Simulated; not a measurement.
# Br2F2H2In2: one molecule under many settings

Aim: run Br2F2H2In2 under a spread of inputs, and see what each costs and gives.

Program: an electronic-structure code, Gaussian basis. Level of theory: the settings change from run to run. These are calculated values, not measurements.

1 further run of the same task is left out (for a known fault of the program).

## 1. The relaxed structure

The structure was relaxed beforehand with PBE0-D4 in a triple-zeta def2 set. In takes a core potential in def2 sets; no spin-orbit term is included.

8 atoms, charge 0, spin multiplicity 1.

Atoms are counted from 1 here; the program's logs count them from 0.

Bond lengths: F1–In2 1.935 Å, In2–Br3 2.661 Å, In2–Br6 2.661 Å, In2–H7 1.691 Å, Br3–In4 2.661 Å, In4–F5 1.935 Å, In4–Br6 2.661 Å, In4–H8 1.691 Å. Angles: F1–In2–Br3 102.2°, F1–In2–Br6 102.2°, F1–In2–H7 128.9°, Br3–In2–Br6 90.7°, Br3–In2–H7 112.8°, Br6–In2–H7 112.8°, In2–Br3–In4 89.3°, Br3–In4–F5 102.2°, Br3–In4–Br6 90.7°, Br3–In4–H8 112.8°, F5–In4–Br6 102.2°, F5–In4–H8 128.9°, Br6–In4–H8 112.9°, In2–Br6–In4 89.3°.

## 2. HSE06/def2-TZVPP

This run has charge +1, multiplicity 2.

Input file in.yaml:

```yaml
crystal:
  periodic: [false, false, false]
  atoms:
    - {symbol: F, position_ang: [1.349509, 2.493161, -1.039563]}
    - {symbol: In, position_ang: [-0.064907, 1.227272, -1.413573]}
    - {symbol: Br, position_ang: [1.149801, -1.106931, -1.020437]}
    - {symbol: In, position_ang: [-0.103879, -1.329192, 1.315696]}
    - {symbol: F, position_ang: [1.297967, -0.893341, 2.575771]}
    - {symbol: Br, position_ang: [-1.280580, 1.027977, 0.944613]}
    - {symbol: H, position_ang: [-1.145007, 1.194438, -2.713795]}
    - {symbol: H, position_ang: [-1.202904, -2.613384, 1.351307]}
basis:
  gaussian: {orbitals: def2-TZVPP}
total_charge: 1
magnetization: {spin_polarized: true, initial_magnetization: 1}
hamiltonian: {xc: {name: HSE06}}
output: {forces: true}
```

Run with:

```
$ dft run in.yaml --threads 4 --pin off --events-out ev --progress --plain --max-ram 10444MiB
```

Standard output:

```text
Functional definition: HSE06
  name "HSE06"
  cite "Heyd, Scuseria & Ernzerhof, J. Chem. Phys. 118, 8207 (2003) doi:10.1063/1.1564060"
  cite "Krukau, Vydrov, Izmaylov & Scuseria, J. Chem. Phys. 125, 224106 (2006) doi:10.1063/1.2404663"
  cite "Heyd & Scuseria, J. Chem. Phys. 120, 7274 (2004) doi:10.1063/1.1668634"
  cite "Ernzerhof & Perdew, J. Chem. Phys. 109, 3313 (1998) doi:10.1063/1.476928"
  cite "Perdew, Burke & Ernzerhof, Phys. Rev. Lett. 77, 3865 (1996) doi:10.1103/PhysRevLett.77.3865"
  parent pbe
  parameter a = 0.25
  parameter omega = 0.11/bohr
  # The whole range is PBE's own exchange, as in plane waves. The composition of these papers is wPBEh.
  exchange = pbe_x - a*pbe_x_sr(omega) + a*exact_x_sr(omega)
  correlation = pbe_c
2218 factors; their error is unknown
120 factors; integrals over basis functions are off by at most 3.4e-7 eV
mean field evaluation 1: about -155867.8089 eV, gradient 6.5e1 eV
mean field evaluation 2: about -155488.3518 eV, gradient 2.7e2 eV
mean field evaluation 4: about -155877.0482 eV, gradient 2.9e1 eV
mean field evaluation 8: about -155880.9623 eV, gradient 4.0e0 eV
mean field evaluation 16: about -155882.0801 eV, gradient 1.9e-1 eV
mean field evaluation 32: about -155882.0803 eV, gradient 1.0e-4 eV
mean field evaluation 64: about -155882.0787 eV, gradient 8.3e-2 eV
mean field evaluation 96: about -155882.1051 eV, gradient 9.4e-2 eV
mean field evaluation 128: about -155881.6709 eV, gradient 5.8e0 eV
mean field evaluation 160: about -155882.0294 eV, gradient 3.3e-1 eV
mean field -155882.10522759 eV, -5728.5617064281 hartree, gradient 2.5e-6 eV, S^2 0.756097; 20 other end points of the search recorded, 0 dependent functions left out
the calculation of the forces begins
reference -155882.10528723 eV, -5728.5617086197 hartree; 66, 65 occupied and 220, 221 virtual orbitals, 2218 factors
Total energy: -155882.10528723 eV, -5728.5617086197 hartree
Atom 0 at     1.349509     2.493161    -1.039563 Å, force    -0.312105    -0.309368    -0.049911 eV/Å
Atom 1 at    -0.064907     1.227272    -1.413573 Å, force     0.469198     0.605269    -0.077072 eV/Å
Atom 2 at     1.149801    -1.106931    -1.020437 Å, force     0.218181    -0.153680    -0.141070 eV/Å
Atom 3 at    -0.103879    -1.329192     1.315696 Å, force     0.459044    -0.044400     0.616110 eV/Å
Atom 4 at     1.297967    -0.893341     2.575771 Å, force    -0.308309    -0.065463    -0.310057 eV/Å
Atom 5 at    -1.280580     1.027977     0.944613 Å, force    -0.166944     0.184513     0.170392 eV/Å
Atom 6 at    -1.145007     1.194438    -2.713795 Å, force    -0.179626    -0.112520    -0.099930 eV/Å
Atom 7 at    -1.202904    -2.613384     1.351307 Å, force    -0.179439    -0.104353    -0.108462 eV/Å
Dipole moment:    -0.912167    -0.551162    -0.529394 e Å
```

Run time: 7.6 min. Hardware: 4 threads of Arm Neoverse V1, shared host; peak memory 3.3 GiB.

Largest force 0.770 eV/Å, ⟨S²⟩ 0.756.

## 3. wB97M-V/def2-SVP

in.yaml: that of step 2 with these lines changed.

```diff
@@ -12,6 +12,4 @@
 basis:
-  gaussian: {orbitals: def2-TZVPP}
-total_charge: 1
-magnetization: {spin_polarized: true, initial_magnetization: 1}
-hamiltonian: {xc: {name: HSE06}}
+  gaussian: {orbitals: def2-SVP}
+hamiltonian: {xc: {name: wB97M-V}}
 output: {forces: true}
```

Same command.

Standard output:

```text
Functional definition: wB97M-V
  name "wB97M-V"
  cite "Mardirossian & Head-Gordon, J. Chem. Phys. 144, 214110 (2016) doi:10.1063/1.4952647"
  cite "Becke, J. Chem. Phys. 107, 8554 (1997) doi:10.1063/1.475007"
  cite "Vydrov & Van Voorhis, J. Chem. Phys. 133, 244103 (2010) doi:10.1063/1.3521275"
  # Of w^i u^j: cxij and so on, Table III.
  parameter omega = 0.3/bohr
  parameter cx = 0.15
  parameter cx01 = 1.007
  parameter cx10 = 0.259
  parameter css00 = 0.443
  parameter css04 = -1.437
  parameter css10 = -4.535
  parameter css20 = -3.390
  parameter css43 = 4.278
  parameter cos00 = 1.000
  parameter cos10 = 1.358
  parameter cos20 = 2.924
  parameter cos21 = -8.812
  parameter cos60 = -1.390
  parameter cos61 = 9.142
  parameter b = 6.0
  parameter c = 0.01
  gx(w, u) = 1 - cx + cx01*u + cx10*w
  gss(w, u) = css00 + css04*u^4 + css10*w + css20*w^2 + css43*w^4*u^3
  gos(w, u) = cos00 + cos10*w + (cos20 + cos21*u)*w^2 + (cos60 + cos61*u)*w^6
  exchange = spin_sum(e_x_unif_sr(omega)*gx(b97_w, b97_u_x)) + cx*exact_x_sr(omega) + exact_x_lr(omega)
  correlation = spin_sum(e_c_pw_mod_same_spin*gss(b97_w, b97_u_same))
      + integral(e_c_pw_mod_opposite_spin*gos(b97_w_opposite, b97_u_opposite)) + vv10(b, c)
1638 factors; integrals over basis functions are off by at most 3.3e-4 eV
343 factors; integrals over basis functions are off by at most 4.7e-6 eV
mean field evaluation 1: about -155872.4620 eV, gradient 5.3e1 eV
mean field evaluation 2: about -155868.2976 eV, gradient 8.0e1 eV
mean field evaluation 4: about -155878.0808 eV, gradient 1.6e0 eV
mean field evaluation 8: about -155878.1186 eV, gradient 9.7e-2 eV
mean field evaluation 16: about -155878.1187 eV, gradient 1.0e-4 eV
mean field -155878.11867072 eV, -5728.4152031654 hartree, gradient 3.3e-5 eV, S^2 0.000000; 0 other end points of the search recorded, 0 dependent functions left out
the calculation of the forces begins
reference -155878.11874766 eV, -5728.4152059927 hartree; 66, 66 occupied and 88, 88 virtual orbitals, 1638 factors
Total energy: -155878.11874766 eV, -5728.4152059927 hartree
Atom 0 at     1.349509     2.493161    -1.039563 Å, force     0.201887     0.182966     0.050978 eV/Å
Atom 1 at    -0.064907     1.227272    -1.413573 Å, force    -0.168981    -0.041262    -0.164397 eV/Å
Atom 2 at     1.149801    -1.106931    -1.020437 Å, force     0.080467    -0.093449    -0.086477 eV/Å
Atom 3 at    -0.103879    -1.329192     1.315696 Å, force    -0.170771    -0.164348    -0.033058 eV/Å
Atom 4 at     1.297967    -0.893341     2.575771 Å, force     0.200012     0.060001     0.182390 eV/Å
Atom 5 at    -1.280580     1.027977     0.944613 Å, force    -0.111232     0.074849     0.068657 eV/Å
Atom 6 at    -1.145007     1.194438    -2.713795 Å, force    -0.015669    -0.010620    -0.007774 eV/Å
Atom 7 at    -1.202904    -2.613384     1.351307 Å, force    -0.015713    -0.008136    -0.010320 eV/Å
Dipole moment:    -0.764528    -0.461894    -0.443542 e Å
```

Wall time 18 s (4 threads of Arm Neoverse V1, shared host); peak memory 0.83 GiB.

Largest force 0.277 eV/Å, dipole 4.79 D.

## 4. BLYP/x2c-TZVPPall

Set apart from the defaults: charge -1, multiplicity 2, restricted open-shell orbitals, high accuracy.

in.yaml: that of step 3 with these lines changed.

```diff
@@ -12,4 +12,7 @@
 basis:
-  gaussian: {orbitals: def2-SVP}
-hamiltonian: {xc: {name: wB97M-V}}
+  gaussian: {orbitals: x2c-TZVPPall}
+total_charge: -1
+magnetization: {spin_polarized: false, initial_magnetization: 1}
+hamiltonian: {xc: {name: BLYP}}
+accuracy: high
 output: {forces: true}
```

The command is unchanged.

Standard output:

```text
Functional definition: BLYP
  name "BLYP"
  cite "Becke, Phys. Rev. A 38, 3098 (1988) doi:10.1103/PhysRevA.38.3098"
  cite "Lee, Yang & Parr, Phys. Rev. B 37, 785 (1988) doi:10.1103/PhysRevB.37.785"
  parameter beta = 0.0042
  parameter a = 0.04918
  parameter b = 0.132
  parameter c = 0.2533
  parameter d = 0.349
  exchange = b88_x(beta = beta)
  correlation = lyp_c(a = a, b = b, c = c, d = d)
5194 factors; integrals over basis functions are off by at most 3.2e-8 eV
mean field evaluation 1: about -467393.4201 eV, gradient 4.5e1 eV
mean field evaluation 2: about -467393.4095 eV, gradient 4.5e1 eV
mean field evaluation 4: about -467396.1034 eV, gradient 2.3e1 eV
mean field evaluation 8: about -467397.1490 eV, gradient 8.0e-1 eV
mean field evaluation 16: about -467397.1498 eV, gradient 3.3e-3 eV
mean field evaluation 32: about -467397.1498 eV, gradient 8.3e-8 eV
mean field evaluation 64: about -467196.7831 eV, gradient 4.4e2 eV
mean field evaluation 96: about -467391.6039 eV, gradient 4.6e1 eV
mean field -467397.14984891 eV, -17176.5284437806 hartree, gradient 8.3e-8 eV, S^2 0.750000; 8 other end points of the search recorded, 0 dependent functions left out
the calculation of the forces begins
reference -467397.14991296 eV, -17176.5284461344 hartree; 95, 94 occupied and 211, 212 virtual orbitals, 5194 factors
Total energy: -467397.14991296 eV, -17176.5284461344 hartree
Relativity: scalar
Atom 0 at     1.349509     2.493161    -1.039563 Å, force     1.583349     1.596390     0.223585 eV/Å
Atom 1 at    -0.064907     1.227272    -1.413573 Å, force    -0.596247    -0.460462    -0.236335 eV/Å
Atom 2 at     1.149801    -1.106931    -1.020437 Å, force     0.977228    -0.962392    -0.887452 eV/Å
Atom 3 at    -0.103879    -1.329192     1.315696 Å, force    -0.593282    -0.257367    -0.453049 eV/Å
Atom 4 at     1.297967    -0.893341     2.575771 Å, force     1.563773     0.304943     1.602207 eV/Å
Atom 5 at    -1.280580     1.027977     0.944613 Å, force    -1.117442     0.877681     0.806070 eV/Å
Atom 6 at    -1.145007     1.194438    -2.713795 Å, force    -0.899683     0.045407    -1.162472 eV/Å
Atom 7 at    -1.202904    -2.613384     1.351307 Å, force    -0.917697    -1.144199     0.107445 eV/Å
Dipole moment:    -0.547242    -0.330806    -0.317637 e Å
```

Run time: 1.9 min. Hardware: 4 threads of Arm Neoverse V1, shared host; peak memory 2.7 GiB.

Largest force 2.260 eV/Å.

## 5. r2SCAN/def2-SVPD

Set apart from the defaults: finite nuclei, D3(BJ) with three-body dispersion.

in.yaml: that of step 4 with these lines changed.

```diff
@@ -12,7 +12,4 @@
 basis:
-  gaussian: {orbitals: x2c-TZVPPall}
-total_charge: -1
-magnetization: {spin_polarized: false, initial_magnetization: 1}
-hamiltonian: {xc: {name: BLYP}}
-accuracy: high
+  gaussian: {orbitals: def2-SVPD, nuclear_model: gaussian}
+hamiltonian: {xc: {name: r2SCAN}, dispersion: d3bjatm}
 output: {forces: true}
```

The command is unchanged.

Standard output:

```text
Functional definition: r2SCAN
  name "r2SCAN"
  cite "Furness, Kaplan, Ning, Perdew & Sun, J. Phys. Chem. Lett. 11, 8208 (2020) doi:10.1021/acs.jpclett.0c02405"
  cite "Furness, Kaplan, Ning, Perdew & Sun, J. Phys. Chem. Lett. 11, 9248 (2020) doi:10.1021/acs.jpclett.0c03077"
  parent r2scan
  parameter k0 = 0.174
  parameter k1 = 0.065
  parameter a1 = 4.9479
  exchange = r2scan_x(k0 = k0, k1 = k1, a1 = a1)
  correlation = r2scan_c
2082 factors; their error is unknown
mean field evaluation 1: about -155884.7885 eV, gradient 6.2e1 eV
mean field evaluation 2: about -155772.4068 eV, gradient 2.6e2 eV
mean field evaluation 4: about -155891.2609 eV, gradient 1.2e1 eV
mean field evaluation 8: about -155891.5616 eV, gradient 1.8e-1 eV
mean field evaluation 16: about -155891.4990 eV, gradient 2.1e-4 eV
mean field -155891.49901803 eV, -5728.9069218593 hartree, gradient 4.2e-5 eV, S^2 0.000000; 0 other end points of the search recorded, 0 dependent functions left out
the calculation of the forces begins
reference -155891.49904477 eV, -5728.9069228420 hartree; 66, 66 occupied and 142, 142 virtual orbitals, 2082 factors
Total energy: -155891.57495173 eV, -5728.9097123715 hartree
Atom 0 at     1.349509     2.493161    -1.039563 Å, force     0.464854     0.401475     0.138809 eV/Å
Atom 1 at    -0.064907     1.227272    -1.413573 Å, force    -0.446269    -0.206191    -0.328138 eV/Å
Atom 2 at     1.149801    -1.106931    -1.020437 Å, force     0.198618    -0.155430    -0.142829 eV/Å
Atom 3 at    -0.103879    -1.329192     1.315696 Å, force    -0.448162    -0.334572    -0.191149 eV/Å
Atom 4 at     1.297967    -0.893341     2.575771 Å, force     0.461166     0.158186     0.398655 eV/Å
Atom 5 at    -1.280580     1.027977     0.944613 Å, force    -0.172989     0.170905     0.157742 eV/Å
Atom 6 at    -1.145007     1.194438    -2.713795 Å, force    -0.028438    -0.008534    -0.025837 eV/Å
Atom 7 at    -1.202904    -2.613384     1.351307 Å, force    -0.028780    -0.025840    -0.007254 eV/Å
Dipole moment:    -0.784954    -0.474242    -0.455398 e Å
```

Run time: 12 s. Hardware: 4 threads of Arm Neoverse V1, shared host.

Largest force 0.630 eV/Å, dipole 4.92 D.

## 6. CAM-B3LYP/def2-mTZVP

Set apart from the defaults: multiplicity 3.

in.yaml: that of step 5 with these lines changed.

```diff
@@ -12,4 +12,4 @@
 basis:
-  gaussian: {orbitals: def2-SVPD, nuclear_model: gaussian}
-hamiltonian: {xc: {name: r2SCAN}, dispersion: d3bjatm}
-output: {forces: true}
+  gaussian: {orbitals: def2-mTZVP}
+magnetization: {spin_polarized: true, initial_magnetization: 2}
+hamiltonian: {xc: {name: CAM-B3LYP}}
```

Same command.

Standard output:

```text
Functional definition: CAM-B3LYP
  name "CAM-B3LYP"
  cite "Yanai, Tew & Handy, Chem. Phys. Lett. 393, 51 (2004) doi:10.1016/j.cplett.2004.06.011"
  cite "Iikura, Tsuneda, Yanai & Hirao, J. Chem. Phys. 115, 3540 (2001) doi:10.1063/1.1383587"
  cite "Becke, Phys. Rev. A 38, 3098 (1988) doi:10.1103/PhysRevA.38.3098"
  cite "Lee, Yang & Parr, Phys. Rev. B 37, 785 (1988) doi:10.1103/PhysRevB.37.785"
  cite "Vosko, Wilk & Nusair, Can. J. Phys. 58, 1200 (1980) doi:10.1139/p80-159"
  parameter alpha = 0.19
  parameter beta = 0.46
  parameter omega = 0.33/bohr
  parameter ac = 0.81
  # Exact exchange under (alpha + beta erf(omega r))/r, Becke's under what is left of 1/r.
  exchange = (1 - alpha - beta)*b88_x + beta*b88_x_sr(omega) + alpha*exact_x + beta*exact_x_lr(omega)
  correlation = (1 - ac)*vwn5_c + ac*lyp_c
1874 factors; integrals over basis functions are off by at most 3.8e-4 eV
481 factors; integrals over basis functions are off by at most 7.0e-6 eV
mean field evaluation 1: about -155905.0444 eV, gradient 4.6e1 eV
mean field evaluation 2: about -155868.8657 eV, gradient 1.1e2 eV
mean field evaluation 4: about -155911.8430 eV, gradient 3.8e0 eV
mean field evaluation 8: about -155911.9513 eV, gradient 2.8e-1 eV
mean field evaluation 16: about -155911.9546 eV, gradient 2.2e-2 eV
mean field evaluation 32: about -155911.9887 eV, gradient 4.8e0 eV
mean field -155912.56775895 eV, -5729.6811838072 hartree, gradient 1.3e-5 eV, S^2 2.009040; 6 other end points of the search recorded, 0 dependent functions left out
reference -155912.56793411 eV, -5729.6811902443 hartree; 67, 65 occupied and 121, 123 virtual orbitals, 1874 factors
Total energy: -155912.56793411 eV, -5729.6811902443 hartree
```

Wall time 39 s (4 threads of Arm Neoverse V1, shared host); peak memory 1.5 GiB.

⟨S²⟩ 2.009.

## 7. B3LYP5/def2-TZVP

Options: finite nuclei, high accuracy.

in.yaml: that of step 6 with these lines changed.

```diff
@@ -12,4 +12,5 @@
 basis:
-  gaussian: {orbitals: def2-mTZVP}
-magnetization: {spin_polarized: true, initial_magnetization: 2}
-hamiltonian: {xc: {name: CAM-B3LYP}}
+  gaussian: {orbitals: def2-TZVP, nuclear_model: gaussian}
+hamiltonian: {xc: {name: B3LYP5}}
+accuracy: high
+output: {forces: true}
```

The command is unchanged.

Standard output:

```text
Functional definition: B3LYP5
  name "B3LYP5"
  cite "Stephens, Devlin, Chabalowski & Frisch, J. Phys. Chem. 98, 11623 (1994) doi:10.1021/j100096a001"
  cite "Becke, Phys. Rev. A 38, 3098 (1988) doi:10.1103/PhysRevA.38.3098"
  cite "Lee, Yang & Parr, Phys. Rev. B 37, 785 (1988) doi:10.1103/PhysRevB.37.785"
  cite "Vosko, Wilk & Nusair, Can. J. Phys. 58, 1200 (1980) doi:10.1139/p80-159"
  parameter a0 = 0.2
  parameter ax = 0.72
  parameter ac = 0.81
  exchange = (1 - a0 - ax)*slater_x + ax*b88_x + a0*exact_x
  correlation = (1 - ac)*vwn5_c + ac*lyp_c
4735 factors; integrals over basis functions are off by at most 4.0e-8 eV
mean field evaluation 1: about -155898.2910 eV, gradient 6.5e1 eV
mean field evaluation 2: about -155850.5181 eV, gradient 1.8e2 eV
mean field evaluation 4: about -155904.7574 eV, gradient 7.9e0 eV
mean field evaluation 8: about -155904.9479 eV, gradient 6.5e-1 eV
mean field evaluation 16: about -155904.9490 eV, gradient 2.0e-4 eV
mean field -155904.94898529 eV, -5729.4011990395 hartree, gradient 4.4e-8 eV, S^2 0.000000; 0 other end points of the search recorded, 0 dependent functions left out
the calculation of the forces begins
reference -155904.94903772 eV, -5729.4012009662 hartree; 66, 66 occupied and 204, 204 virtual orbitals, 4735 factors
Total energy: -155904.94903772 eV, -5729.4012009662 hartree
Atom 0 at     1.349509     2.493161    -1.039563 Å, force     0.255227     0.244161     0.050456 eV/Å
Atom 1 at    -0.064907     1.227272    -1.413573 Å, force    -0.196000    -0.009742    -0.232031 eV/Å
Atom 2 at     1.149801    -1.106931    -1.020437 Å, force     0.215881    -0.193645    -0.178385 eV/Å
Atom 3 at    -0.103879    -1.329192     1.315696 Å, force    -0.199284    -0.229384     0.002387 eV/Å
Atom 4 at     1.297967    -0.893341     2.575771 Å, force     0.252471     0.062724     0.244284 eV/Å
Atom 5 at    -1.280580     1.027977     0.944613 Å, force    -0.221342     0.190326     0.175247 eV/Å
Atom 6 at    -1.145007     1.194438    -2.713795 Å, force    -0.052771     0.011750    -0.077972 eV/Å
Atom 7 at    -1.202904    -2.613384     1.351307 Å, force    -0.054182    -0.076190     0.016014 eV/Å
Dipole moment:    -0.767247    -0.463542    -0.445124 e Å
```

Wall time 42 s (4 threads of Arm Neoverse V1, shared host); peak memory 2.5 GiB.

Largest force 0.357 eV/Å, dipole 4.81 D.

## 8. All runs side by side

| level | charge | multiplicity | geometry | functions | energy (eV) | time |
| --- | --- | --- | --- | --- | --- | --- |
| HSE06/def2-TZVPP | 1 | 2 | relaxed | 286 | -155882.105 | 7.6 min |
| wB97M-V/def2-SVP | 0 | 1 | relaxed | 154 | -155878.119 | 18 s |
| BLYP/x2c-TZVPPall | -1 | 2 | relaxed | 306 | -467397.150 | 1.9 min |
| r2SCAN/def2-SVPD | 0 | 1 | relaxed | 208 | -155891.575 | 12 s |
| CAM-B3LYP/def2-mTZVP | 0 | 3 | relaxed | 188 | -155912.568 | 39 s |
| B3LYP5/def2-TZVP | 0 | 1 | relaxed | 270 | -155904.949 | 42 s |

## 9. Results

| quantity | value |
| --- | --- |
| runs | 6 |
| quickest | r2SCAN/def2-SVPD, 12 s |
| slowest | HSE06/def2-TZVPP, 7.6 min |
| spread of total energies, same state and geometry | 26.8 eV |
| dipole, same state and geometry | 4.79 to 4.92 D |

In words: Run time spans a factor of 40, from r2SCAN/def2-SVPD to HSE06/def2-TZVPP. The jobs differ in tasks and options as well as level. The totals spread over 27 eV; they can't be compared across methods or bases. At the PBE0-D4/def2-TZVP geometry and in the same state, runs without warnings or point charges leave forces up to 0.63 eV/Å (r2SCAN/def2-SVPD). At that geometry and state the dipole changes by 3 % between the lowest and highest value.
